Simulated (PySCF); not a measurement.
# AsSe: changing the method, part 2 of 2

The steps go on from the part before.

## 5. R2scan (ROKS)

Run 3 changes functional: none (Hartree–Fock) → r2scan; SCF type: ROHF → ROKS; step after the SCF: optimize → analyze.

The input, input.py:

```python
from pyscf import gto, dft

mol = gto.M(
    atom='As 0 0 0; Se 0 0 2.405',
    basis='sbkjc',
    ecp={'As': 'sbkjc', 'Se': 'sbkjc'},
    charge=0,
    spin=1,
    verbose=4,
)
mf = dft.ROKS(mol, xc='r2scan')
mf = mf.density_fit(auxbasis='def2-universal-jkfit')
mf.kernel()
mf.mulliken_pop()
mf.dip_moment()
print('orbital energies (hartree):', mf.mo_energy[..., max(0, mol.nelec[1]-3):mol.nelec[0]+3].round(4))
```

On the command line:

```
$ OMP_NUM_THREADS=1 python input.py
```

Standard output:

```text
[... 20 set-up lines left out, the same as in an earlier log ...]
******** <class 'pyscf.df.df_jk.DFROKS'> ********
method = DFROKS
[... 12 set-up lines left out, the same as in an earlier log ...]
XC library pyscf.dft.libxc version 7.0.0
    S. Lehtola, C. Steigemann, M. J.T. Oliveira, and M. A.L. Marques.,  SoftwareX 7, 1–5 (2018)
XC functionals = r2scan
    J. W. Furness, A. D. Kaplan, J. Ning, J. P. Perdew, and J. Sun.,  J. Phys. Chem. Lett. 11, 8208-8215 (2020)
    J. W. Furness, A. D. Kaplan, J. Ning, J. P. Perdew, and J. Sun.,  J. Phys. Chem. Lett. 11, 9248-9248 (2020)
    J. W. Furness, A. D. Kaplan, J. Ning, J. P. Perdew, and J. Sun.,  J. Phys. Chem. Lett. 11, 8208-8215 (2020)
    J. W. Furness, A. D. Kaplan, J. Ning, J. P. Perdew, and J. Sun.,  J. Phys. Chem. Lett. 11, 9248-9248 (2020)
radial grids:
    Treutler-Ahlrichs [JCP 102, 346 (1995); DOI:10.1063/1.469408] (M4) radial grids
[... 1 set-up line left out, the same as in an earlier log ...]
becke partition: Becke, JCP 88, 2547 (1988); DOI:10.1063/1.454033
pruning grids: <function nwchem_prune>
grids dens level: 3
symmetrized grids: False
atomic radii adjust function: <function treutler_atomic_radii_adjust>
small_rho_cutoff = 0
[... 1 set-up line left out, the same as in an earlier log ...]
tot grids = 40848
init E= -15.1928411004949

WARN: HOMO -0.0811672093981963 >= LUMO -0.0811672093981959

cycle= 1 E= -15.5415445942832  delta_E= -0.349  |g|= 0.154  |ddm|=  1.7

WARN: HOMO -0.205964470327561 >= LUMO -0.213746137295029

cycle= 2 E= -15.4523496053409  delta_E= 0.0892  |g|= 0.447  |ddm|= 0.63
  HOMO = -0.202738551326131  LUMO = -0.190457333200571  gap/eV = 0.33419
cycle= 3 E= -15.5221418773034  delta_E= -0.0698  |g|= 0.242  |ddm|= 1.31
  HOMO = -0.185749336989946  LUMO = -0.18245982564228  gap/eV = 0.08951
cycle= 4 E= -15.5555090756671  delta_E= -0.0334  |g|= 0.0536  |ddm|= 0.305

WARN: HOMO -0.173003258992705 >= LUMO -0.183011831311285

cycle= 5 E= -15.557308317434  delta_E= -0.0018  |g|= 0.0124  |ddm|= 0.0646

WARN: HOMO -0.172082146853229 >= LUMO -0.183942398661277

cycle= 6 E= -15.5574385009248  delta_E= -0.00013  |g|= 0.00158  |ddm|= 0.0244

WARN: HOMO -0.172416963413625 >= LUMO -0.183961564348232

cycle= 7 E= -15.5574404322581  delta_E= -1.93e-06  |g|= 0.000947  |ddm|= 0.00458

WARN: HOMO -0.172393974435576 >= LUMO -0.183944654182771

cycle= 8 E= -15.5574409219936  delta_E= -4.9e-07  |g|= 7.1e-05  |ddm|= 0.000913

WARN: HOMO -0.172408234000441 >= LUMO -0.183940770852526

cycle= 9 E= -15.5574409245358  delta_E= -2.54e-09  |g|= 2.36e-05  |ddm|= 0.000112

WARN: HOMO -0.172408356431186 >= LUMO -0.183940380212623

cycle= 10 E= -15.5574409248384  delta_E= -3.03e-10  |g|= 1.56e-06  |ddm|= 2.46e-05

WARN: HOMO -0.17240869159121 >= LUMO -0.183940403834373

Extra cycle  E= -15.5574409247997  delta_E= 3.86e-11  |g|= 8.39e-06  |ddm|= 1.52e-05
converged SCF energy = -15.5574409247997
 ** Mulliken pop  **
pop of  0 As 4s           1.75984
pop of  0 As 5s           0.26740
pop of  0 As 4px          0.99499
pop of  0 As 4py          0.55753
pop of  0 As 4pz          0.83379
pop of  0 As 5px          0.27372
pop of  0 As 5py          0.15642
pop of  0 As 5pz          0.03197
pop of  1 Se 4s           1.78721
pop of  1 Se 5s           0.21510
pop of  1 Se 4px          1.33676
pop of  1 Se 4py          0.99315
pop of  1 Se 4pz          1.02151
pop of  1 Se 5px          0.39339
pop of  1 Se 5py          0.29403
pop of  1 Se 5pz          0.08318
 ** Mulliken atomic charges  **
charge of    0As =      0.12433
charge of    1Se =     -0.12433
Dipole moment(X, Y, Z, Debye):  0.00000, -0.00000, -1.45527
orbital energies (hartree): [-0.3017 -0.2703 -0.2568 -0.1839 -0.1724 -0.0696  0.1929]
```

Run time: 2 s. Hardware: 1 thread of Arm Neoverse V1, shared host.

Outcome: E(SCF) = -15.557441 Eh, 10 cycles, μ = 1.46 D.

The bond length is a typed value, not an optimised one.

## 6. B3pw91 (ROKS)

Run 4 changes functional: none (Hartree–Fock) → b3pw91; SCF type: ROHF → ROKS; step after the SCF: optimize → analyze.

The input, input.py:

```python
from pyscf import gto, dft

mol = gto.M(
    atom='As 0 0 0; Se 0 0 2.405',
    basis='sbkjc',
    ecp={'As': 'sbkjc', 'Se': 'sbkjc'},
    charge=0,
    spin=1,
    verbose=4,
)
mf = dft.ROKS(mol, xc='b3pw91')
mf = mf.density_fit(auxbasis='def2-universal-jkfit')
mf.kernel()
mf.mulliken_pop()
mf.dip_moment()
print('orbital energies (hartree):', mf.mo_energy[..., max(0, mol.nelec[1]-3):mol.nelec[0]+3].round(4))
```

On the command line:

```
$ OMP_NUM_THREADS=1 python input.py
```

Standard output, cut to the lines that bear on the results:

```text
[lines on the frontier levels of each cycle are left out]
[... 36 set-up lines left out, the same as in an earlier log ...]
XC functionals = b3pw91
    A. D. Becke.,  J. Chem. Phys. 98, 5648 (1993)
[... 13 set-up lines left out, the same as in an earlier log ...]
init E= -15.1685391135056

cycle= 1 E= -15.5530267361909  delta_E= -0.384  |g|= 0.207  |ddm|= 1.74
cycle= 2 E= -15.3829907697112  delta_E= 0.17  |g|= 0.619  |ddm|= 0.874
cycle= 3 E= -15.5684391689679  delta_E= -0.185  |g|= 0.173  |ddm|= 0.718
cycle= 4 E= -15.5840935957851  delta_E= -0.0157  |g|= 0.0141  |ddm|= 0.192
cycle= 5 E= -15.5842607006461  delta_E= -0.000167  |g|= 0.00544  |ddm|= 0.0298
cycle= 6 E= -15.5842824944163  delta_E= -2.18e-05  |g|= 0.00153  |ddm|= 0.0107
cycle= 7 E= -15.5842840269962  delta_E= -1.53e-06  |g|= 0.000124  |ddm|= 0.00288
cycle= 8 E= -15.5842840352825  delta_E= -8.29e-09  |g|= 2.68e-06  |ddm|= 0.000142
cycle= 9 E= -15.5842840352873  delta_E= -4.73e-12  |g|= 7.56e-07  |ddm|= 5.01e-06
Extra cycle  E= -15.584284035282  delta_E= 5.27e-12  |g|= 3.21e-06  |ddm|= 3.74e-06
converged SCF energy = -15.584284035282
 ** Mulliken pop  **
pop of  0 As 4s           1.76427
pop of  0 As 5s           0.26186
pop of  0 As 4px          0.54623
pop of  0 As 4py          0.98764
pop of  0 As 4pz          0.84427
pop of  0 As 5px          0.16278
pop of  0 As 5py          0.26784
pop of  0 As 5pz          0.03214
pop of  1 Se 4s           1.79005
pop of  1 Se 5s           0.21174
pop of  1 Se 4px          0.99107
pop of  1 Se 4py          1.34187
pop of  1 Se 4pz          1.01218
pop of  1 Se 5px          0.30624
pop of  1 Se 5py          0.39633
pop of  1 Se 5pz          0.08349
 ** Mulliken atomic charges  **
charge of    0As =      0.13297
charge of    1Se =     -0.13297
Dipole moment(X, Y, Z, Debye): -0.00000,  0.00000, -1.55827
orbital energies (hartree): [-0.3226 -0.288  -0.2807 -0.1789 -0.1661 -0.0581  0.177 ]
```

It took 1.4 s on 1 thread of Arm Neoverse V1, shared host.

Outcome: E(SCF) = -15.584284 Eh, 9 cycles, μ = 1.56 D.

The bond length is a typed value, not an optimised one.

## 7. Side by side

This closing draws on all 2 parts.

| run | E(SCF) (hartree) | from base (eV) | cycles | gap, α spin (eV) | SCF dipole (D) | after the SCF |
| --- | --- | --- | --- | --- | --- | --- |
| base | -15.149787 | 0 | 14 | n/a | n/a | bond 2.205 Å, -0.343 eV |
| stability test (UHF) | -15.150390 | -0.0164 | 18 | 7.08 | 2.66 | unstable: internal, UHF/UKS -> GHF/GKS |
| population analysis | -15.149787 | 0.0000 | 14 | n/a | 2.70 | n/a |
| r2scan (ROKS) | -15.557441 | not comparable | 10 | n/a | 1.46 | n/a |
| b3pw91 (ROKS) | -15.584284 | not comparable | 9 | n/a | 1.56 | n/a |

SCF columns refer to the geometry typed in the script.

Wall time on 1 thread of Arm Neoverse V1, shared host, start-up included: base 2.3 s; stability test (UHF) 1.2 s; population analysis 0.67 s; r2scan (ROKS) 2 s; b3pw91 (ROKS) 1.4 s.

Total energies of different functionals can't be compared with each other; differences within one functional can.
